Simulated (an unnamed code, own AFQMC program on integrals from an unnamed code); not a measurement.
# C2H9FGeN2Si (singlet): quantum Monte Carlo beside coupled cluster, def2-SVP, part 2 of 2

unnamed code, Gaussian basis, and an in-house AFQMC program on its integrals; all values are calculated; def2-SVP, frozen cores. The steps go on from the part before.

## (8) B3LYP (unrestricted)

in.yaml reads:

```yaml
crystal:
  periodic: [false, false, false]
  atoms:
    - {symbol: N, position_ang: [0.443996, -2.221269, -2.552967]}
    - {symbol: Ge, position_ang: [0.067937, -2.235208, -0.752399]}
    - {symbol: C, position_ang: [-0.304830, -0.482415, 0.027609]}
    - {symbol: C, position_ang: [0.467532, 0.090393, 0.967817]}
    - {symbol: Si, position_ang: [0.104945, 1.761890, 1.705723]}
    - {symbol: N, position_ang: [-0.878777, 2.650657, 0.622692]}
    - {symbol: F, position_ang: [1.560521, 2.449263, 1.997473]}
    - {symbol: H, position_ang: [-0.358271, -2.036972, -3.149668]}
    - {symbol: H, position_ang: [1.197375, -1.594674, -2.824828]}
    - {symbol: H, position_ang: [-1.162155, -3.150429, -0.597330]}
    - {symbol: H, position_ang: [1.300001, -2.800942, -0.021294]}
    - {symbol: H, position_ang: [-1.187622, 0.070739, -0.326066]}
    - {symbol: H, position_ang: [1.351931, -0.455018, 1.330723]}
    - {symbol: H, position_ang: [-0.587176, 1.734703, 3.022331]}
    - {symbol: H, position_ang: [-1.421696, 3.442826, 0.946059]}
    - {symbol: H, position_ang: [-0.616611, 2.753957, -0.351375]}
basis:
  gaussian: {orbitals: def2-SVP}
magnetization: {spin_polarized: true, initial_magnetization: 0}
hamiltonian: {xc: {name: B3LYP}}
```

The run is started by

```console
$ dft run in.yaml --threads 2 --pin off --events-out ev --progress --plain --max-ram 11520MiB --backend cpu
```

The log of the run, cut to the lines that bear on the results:

```text
Functional definition: B3LYP
  name "B3LYP"
  cite "Stephens, Devlin, Chabalowski & Frisch, J. Phys. Chem. 98, 11623 (1994) doi:10.1021/j100096a001"
  cite "Becke, Phys. Rev. A 38, 3098 (1988) doi:10.1103/PhysRevA.38.3098"
  cite "Lee, Yang & Parr, Phys. Rev. B 37, 785 (1988) doi:10.1103/PhysRevB.37.785"
  cite "Vosko, Wilk & Nusair, Can. J. Phys. 58, 1200 (1980) doi:10.1139/p80-159"
[...]
1652 factors; integrals over basis functions are off by at most 1.3e-3 eV
[...]
mean field -72301.79737186 eV, -2657.0420454975 hartree, gradient 7.7e-5 eV, S^2 0.000000; 0 other end points of the search recorded, 0 dependent functions left out
reference -72301.79771543 eV, -2657.0420581234 hartree; 45, 45 occupied and 120, 120 virtual orbitals, 1652 factors
Total energy: -72301.79771543 eV, -2657.0420581234 hartree
```

Run time: 7.5 s. Hardware: 2 threads of AMD EPYC 7R13 (Zen 3), shared host; peak memory 0.8 GiB.

From the report: ⟨S²⟩ of the determinant 0.000 (pure singlet: 0.00).

## (9) wB97M-V (unrestricted)

in.yaml: that of step 8 with these lines changed.

```diff
@@ -22,2 +22,3 @@
 magnetization: {spin_polarized: true, initial_magnetization: 0}
-hamiltonian: {xc: {name: B3LYP}}
+hamiltonian: {xc: {name: wB97M-V}}
+output: {orbitals: {seedname: orbitals}}
```

Same command.

The log of the run, cut to the lines that bear on the results:

```text
Functional definition: wB97M-V
  name "wB97M-V"
  cite "Mardirossian & Head-Gordon, J. Chem. Phys. 144, 214110 (2016) doi:10.1063/1.4952647"
  cite "Becke, J. Chem. Phys. 107, 8554 (1997) doi:10.1063/1.475007"
  cite "Vydrov & Van Voorhis, J. Chem. Phys. 133, 244103 (2010) doi:10.1063/1.3521275"
  # Of w^i u^j: cxij and so on, Table III.
[...]
  gx(w, u) = 1 - cx + cx01*u + cx10*w
  gss(w, u) = css00 + css04*u^4 + css10*w + css20*w^2 + css43*w^4*u^3
  gos(w, u) = cos00 + cos10*w + (cos20 + cos21*u)*w^2 + (cos60 + cos61*u)*w^6
[...]
      + integral(e_c_pw_mod_opposite_spin*gos(b97_w_opposite, b97_u_opposite)) + vv10(b, c)
1652 factors; integrals over basis functions are off by at most 1.3e-3 eV
474 factors; integrals over basis functions are off by at most 8.0e-6 eV
[...]
mean field -72293.22948689 eV, -2656.7271815323 hartree, gradient 3.2e-5 eV, S^2 0.000000; 0 other end points of the search recorded, 0 dependent functions left out
reference -72293.22954198 eV, -2656.7271835567 hartree; 45, 45 occupied and 120, 120 virtual orbitals, 1652 factors
Total energy: -72293.22954198 eV, -2656.7271835567 hartree
```

It took 23 s on 2 threads of AMD EPYC 7R13 (Zen 3), shared host; peak memory 3.2 GiB.

From the report: ⟨S²⟩ of the determinant 0.000 (pure singlet: 0.00).

## (10) B2PLYP (unrestricted)

in.yaml: that of step 9 with these lines changed.

```diff
@@ -22,3 +22,3 @@
 magnetization: {spin_polarized: true, initial_magnetization: 0}
-hamiltonian: {xc: {name: wB97M-V}}
-output: {orbitals: {seedname: orbitals}}
+hamiltonian: {xc: {name: B2PLYP}}
+correlation: {electrons: outside_noble_gas}
```

Launched as before.

The log of the run, cut to the lines that bear on the results:

```text
Functional definition: B2PLYP
  name "B2PLYP"
  cite "Grimme, J. Chem. Phys. 124, 034108 (2006) doi:10.1063/1.2148954"
  cite "Becke, Phys. Rev. A 38, 3098 (1988) doi:10.1103/PhysRevA.38.3098"
  cite "Lee, Yang & Parr, Phys. Rev. B 37, 785 (1988) doi:10.1103/PhysRevB.37.785"
[...]
1652 factors; integrals over basis functions are off by at most 1.3e-3 eV
[...]
mean field -72268.69085865 eV, -2655.8254035774 hartree, gradient 2.3e-6 eV, S^2 0.000000; 2 other end points of the search recorded, 0 dependent functions left out
24 core orbitals not correlated: weight in the atoms' cores, before any rotation towards them, 0.997 or more for the frozen orbitals, at most 0.002 for the correlated occupied ones
reference -72268.69107565 eV, -2655.8254115519 hartree; 21, 21 occupied and 120, 120 virtual orbitals, 1652 factors
second order -32.68007272 eV of doubles, -0.00000000 eV of singles
Total energy: -72277.51469528 eV, -2656.1496735925 hartree
```

It took 12 s on 2 threads of AMD EPYC 7R13 (Zen 3), shared host; peak memory 6.3 GiB.

From the report: ⟨S²⟩ of the determinant 0.000 (pure singlet: 0.00).

## (11) Phaseless AFQMC, CISD trial on RHF

It reads the integrals that the CCSD(T) run on this determinant wrote.

The run is started by

```console
$ afqmc ham --method phaseless --trial cisd --walkers 700 --populations 10 --least-time 60 --time-step 0.005 --steps-per-block 50 --equilibration-blocks 28 --max-blocks 4000 --target-error 0.00039 --factor-cut 1e-05 --seed 5747 --release-times 0.21,0.42,0.63,0.9 --release-step 0.03 --release-every 5 --taylor-order 6
```

The log of the run:

```text
orbitals 141  electrons 21 21  factors 1230 of 1652
reference energy -2653.12396652 Eh
CCSD correlation -1.04746745 Eh in 13 cycles, weight of the determinant in the CISD state 0.7157
energy of the start -2654.171426 Eh
 block  time / (1/Eh)  mean weight  energy / Eh
     1     0.250  0.9991  -2654.110536
     2     0.500  0.9993  -2654.137559
     3     0.750  0.9990  -2654.160665
     4     1.000  0.9993  -2654.176059
     5     1.250  0.9975  -2654.189549
     6     1.500  0.9995  -2654.195596
     7     1.750  1.0003  -2654.199016
     8     2.000  0.9983  -2654.194731
     9     2.250  1.0013  -2654.193353
    10     2.500  0.9999  -2654.202192
    15     3.750  0.9992  -2654.211685
    22     5.500  0.9990  -2654.210780
    29     7.250  0.9984  -2654.198901
    36     9.000  1.0004  -2654.210665
    43    10.750  1.0011  -2654.195613
    50    12.500  0.9992  -2654.202185
    57    14.250  0.9990  -2654.200833
    64    16.000  1.0005  -2654.198984
    71    17.750  0.9988  -2654.197198
    78    19.500  0.9979  -2654.193490
    85    21.250  0.9997  -2654.198955
    92    23.000  1.0000  -2654.215565
    99    24.750  1.0007  -2654.205173
   106    26.500  0.9999  -2654.203898
   113    28.250  1.0001  -2654.197555
   120    30.000  0.9993  -2654.199147
   127    31.750  1.0004  -2654.199219
   134    33.500  1.0008  -2654.202227
   141    35.250  0.9993  -2654.204132
   148    37.000  0.9989  -2654.213966
   155    38.750  1.0014  -2654.210382
   162    40.500  0.9994  -2654.198673
   169    42.250  0.9992  -2654.204259
   176    44.000  1.0002  -2654.202877
   183    45.750  0.9989  -2654.213166
   190    47.500  0.9994  -2654.206242
   197    49.250  0.9998  -2654.196525
   204    51.000  1.0008  -2654.206092
   211    52.750  1.0001  -2654.198785
   218    54.500  1.0006  -2654.198366
   225    56.250  0.9999  -2654.204479
   232    58.000  0.9995  -2654.214284
   239    59.750  1.0009  -2654.215563
   246    61.500  0.9996  -2654.204980
   253    63.250  1.0010  -2654.197044
   260    65.000  1.0002  -2654.208238
   267    66.750  1.0010  -2654.185293
   274    68.500  1.0007  -2654.205825
   281    70.250  1.0015  -2654.201053
   288    72.000  0.9992  -2654.199715
   295    73.750  1.0003  -2654.200414
   302    75.500  1.0001  -2654.192628
   309    77.250  0.9996  -2654.202237
error from the spread of 10 populations
released: time / (1/Eh)  energy / Eh  error  mean overlap
  0.21  -2654.203420  0.000428  0.9968
  0.42  -2654.203720  0.000842  0.9985
  0.63  -2654.202786  0.001049  0.9993
  0.90  -2654.203086  0.001477  1.0044
energy -2654.204161 +/- 0.000750 Eh
```

Energy -72224.5746 ± 0.0204 eV. Caveats: constraint bias not in the error; error above the target.

## (12) Phaseless AFQMC, single-determinant trial on RHF

It reads the integrals that the CCSD(T) run on this determinant wrote.

The run is started by

```console
$ afqmc ham --method phaseless --trial hf --walkers 700 --populations 10 --least-time 40 --time-step 0.005 --steps-per-block 20 --equilibration-blocks 112 --max-blocks 4000 --target-error 0.00195 --factor-cut 1e-05 --seed 3784 --taylor-order 6
```

The log of the run:

```text
orbitals 141  electrons 21 21  factors 1230 of 1652
reference energy -2653.12396652 Eh
CCSD correlation -1.04746745 Eh in 13 cycles, weight of the determinant in the CISD state 0.7157
energy of the start -2653.123967 Eh
 block  time / (1/Eh)  mean weight  energy / Eh
     1     0.100  1.0068  -2653.430351
     2     0.200  1.0070  -2653.629328
     3     0.300  1.0075  -2653.767552
     4     0.400  1.0085  -2653.872752
     5     0.500  1.0057  -2653.941570
     6     0.600  1.0048  -2653.992784
     7     0.700  1.0039  -2654.022855
     8     0.800  1.0018  -2654.049183
     9     0.900  1.0020  -2654.102080
    10     1.000  1.0027  -2654.135002
    16     1.600  1.0008  -2654.184585
    31     3.100  0.9975  -2654.166738
    46     4.600  1.0007  -2654.212594
    61     6.100  1.0017  -2654.206967
    76     7.600  1.0006  -2654.229365
    91     9.100  0.9999  -2654.202551
   106    10.600  0.9988  -2654.184458
   121    12.100  1.0007  -2654.187392
   136    13.600  1.0000  -2654.197540
   151    15.100  1.0024  -2654.215597
   166    16.600  0.9999  -2654.194029
   181    18.100  1.0015  -2654.173523
   196    19.600  1.0006  -2654.204633
   211    21.100  0.9998  -2654.229530
   226    22.600  0.9986  -2654.205262
   241    24.100  1.0027  -2654.241158
   256    25.600  0.9979  -2654.188193
   271    27.100  0.9997  -2654.175540
   286    28.600  1.0005  -2654.219739
   301    30.100  1.0012  -2654.236412
   316    31.600  0.9991  -2654.190159
   331    33.100  0.9980  -2654.208762
   346    34.600  0.9998  -2654.223674
   361    36.100  1.0011  -2654.202694
   376    37.600  1.0012  -2654.207781
   391    39.100  1.0013  -2654.216849
   406    40.600  1.0004  -2654.203435
   421    42.100  0.9999  -2654.194605
   436    43.600  1.0005  -2654.177909
   451    45.100  0.9987  -2654.202299
   466    46.600  1.0007  -2654.204991
   481    48.100  0.9995  -2654.179147
   496    49.600  0.9998  -2654.202049
   511    51.100  1.0000  -2654.210015
   526    52.600  1.0014  -2654.211126
   541    54.100  0.9994  -2654.217240
   556    55.600  1.0003  -2654.200377
   571    57.100  1.0025  -2654.224372
   586    58.600  1.0014  -2654.259925
   601    60.100  1.0002  -2654.219787
error from the spread of 10 populations
energy -2654.206271 +/- 0.001817 Eh
```

Hardware: 1 × NVIDIA H100 80GB HBM3 with 4 threads of AMD EPYC 7R13 (Zen 3), shared host.

Energy -72224.6320 ± 0.0494 eV. Caveats: constraint bias not in the error.

## (13) UHF

in.yaml: that of step 10 with these lines changed.

```diff
@@ -22,3 +22,3 @@
 magnetization: {spin_polarized: true, initial_magnetization: 0}
-hamiltonian: {xc: {name: B2PLYP}}
-correlation: {electrons: outside_noble_gas}
+hamiltonian: {xc: hf}
+output: {orbitals: {seedname: orbitals}}
```

The run is started by

```console
$ dft run in.yaml --threads 2 --pin off --events-out ev --progress --plain --max-ram 34560MiB --backend cuda --devices 0, --max-vram 37GiB
```

The log of the run:

```text
Functional definition: HF
  name "HF"
  cite "Fock, Z. Phys. 61, 126 (1930) doi:10.1007/BF01340294"
  parent pbe
  exchange = exact_x
  correlation = 0
1652 factors; integrals over basis functions are off by at most 1.3e-3 eV
mean field evaluation 1: about -72189.7274 eV, gradient 3.4e1 eV
mean field evaluation 2: about -72189.7938 eV, gradient 3.4e1 eV
mean field evaluation 4: about -72195.1222 eV, gradient 2.8e0 eV
mean field evaluation 8: about -72195.1808 eV, gradient 1.4e-1 eV
mean field evaluation 16: about -72195.1563 eV, gradient 6.6e-1 eV
mean field evaluation 32: about -72194.5980 eV, gradient 3.5e0 eV
mean field evaluation 64: about -72195.1650 eV, gradient 3.3e-1 eV
mean field evaluation 96: about -72195.1810 eV, gradient 5.1e-3 eV
mean field -72195.18105848 eV, -2653.1239682477 hartree, gradient 3.0e-6 eV, S^2 0.007850; 2 other end points of the search recorded, 0 dependent functions left out
reference -72195.18105848 eV, -2653.1239682477 hartree; 45, 45 occupied and 120, 120 virtual orbitals, 1652 factors
Total energy: -72195.18105848 eV, -2653.1239682477 hartree
```

Run time: 2.4 s. Hardware: 1 × NVIDIA H100 80GB HBM3 with 2 threads of AMD EPYC 7R13 (Zen 3), shared host; peak host memory 6.3 GiB.

From the report: ⟨S²⟩ of the determinant 0.008 (pure singlet: 0.00).

## (14) All levels side by side

On the RHF determinant, counted from CCSD(T) (a yardstick, not exact):

```tsv
level	energy (eV)	from CCSD(T) (meV)	statistical error (meV)
HF	-72195.1810	+29307.0	
MP2	-72221.8731	+2614.9	
CCSD	-72223.6840	+803.9	
CCSD(T)	-72224.4880	0.0	
Phaseless AFQMC, CISD trial, step 0.005, 700 walkers	-72224.5746	-86.6	20.4
Phaseless AFQMC, single-determinant trial, step 0.005, 700 walkers	-72224.6320	-144.0	49.4
```

The functionals' totals stand on their own zeros and serve differences with other points: PBE -72277.951 eV; r2SCAN -72294.998 eV; PBE0 -72280.907 eV; B3LYP -72301.798 eV; wB97M-V -72293.230 eV; B2PLYP -72277.515 eV.

## (15) Results

What follows sums up all 2 parts.

```
                                                     quantity              value
              Phaseless AFQMC, CISD trial on RHF from CCSD(T)   -86.6 ± 20.4 meV
Phaseless AFQMC, single-determinant trial on RHF from CCSD(T)  -144.0 ± 49.4 meV
```

**Reading.** On RHF the phaseless walk with the CISD trial lies -86.6 meV from CCSD(T), 4 times its error bar. Error bars are statistical and leave out the constraint, the time step and what remains of the start.
